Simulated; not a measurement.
**InPt: the effect of functional**

The system is InPt.

```
Pt In
1.0
     1.59292    0.91967    4.35730
    -1.59292    0.91967    4.35730
     0.00000   -1.83935    4.35730
Pt In
1 1
Direct
  0.00000 0.00000 0.00000
  0.50000 0.50000 0.50000
```

The cell comes from a database or a generator and needn't be the stable form of this composition.

The cell isn't the ideal one: volume scaled by 1.02.

Alike in all runs:

| Item | Value |
| --- | --- |
| Program | unnamed code |
| Task | single point |
| Potentials or basis | all-electron LAPW, scalar-relativistic |
| Cutoff | 250 eV (chosen from the basis error) |
| Basis error allowed | 0.001 eV/atom |
| k mesh | 10 × 10 × 10 |
| Occupations | fermi-dirac, width 0.05 eV |
| Spin | no spin polarisation |

| functional | pressure (GPa) |
| --- | --- |
| LDA | -12.4 |
| PBEsol | ? |
| r2SCAN | -6.7 |

What does the run with functional PBEsol give?

Pressure -9.0 GPa.

Wall times with 2 atoms in the input: PBEsol single point, 48 s; LDA single point, 48 s; r2SCAN single point, 63 s. They ran on one thread of Arm Neoverse V2. This isn't a like-for-like benchmark. The hosts were shared, so the times are rough. The program was a development build.
